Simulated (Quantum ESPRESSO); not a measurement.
The system is Si.

```
CELL_PARAMETERS angstrom
0.00000 2.79258 2.79258
2.79258 0.00000 2.79258
2.79258 2.79258 0.00000
ATOMIC_POSITIONS crystal
Si 0.50000 0.50000 0.50000
Si 0.75000 0.75000 0.75000
```

The cell isn't the ideal one: volume scaled by 1.08.

Base run:

* Program: Quantum ESPRESSO 7.5
* Functional: PBE
* Potentials or basis: PseudoDojo 0.4.1 SR PBE standard
* Cutoff: 490 eV
* Density cutoff: 1959 eV
* k mesh: 6 × 6 × 6
* Occupations: fixed
* Spin: no spin polarisation

Its results: band gap on the k mesh, mean-field level 0.84 eV, indirect (least direct gap 2.36 eV).

Q: The run is repeated on the same cell with these changes: functional from PBE to PBEsol; potentials or basis from PseudoDojo 0.4.1 SR PBE standard to PseudoDojo 0.4.1 SR PBEsol standard. What comes out?

A: Band gap on the k mesh, mean-field level 0.73 eV, indirect (least direct gap 2.29 eV).

A k mesh can miss the band edges.

Wall time of the runs with 2 atoms in the input: PBE single point, 14 s on one thread of Intel Xeon 6975P-C (Granite Rapids); PBEsol single point, 26 s on one thread of Intel Xeon Platinum 8488C (Sapphire Rapids). Each time covers all that its run computed. The hosts were shared, so the times are rough.
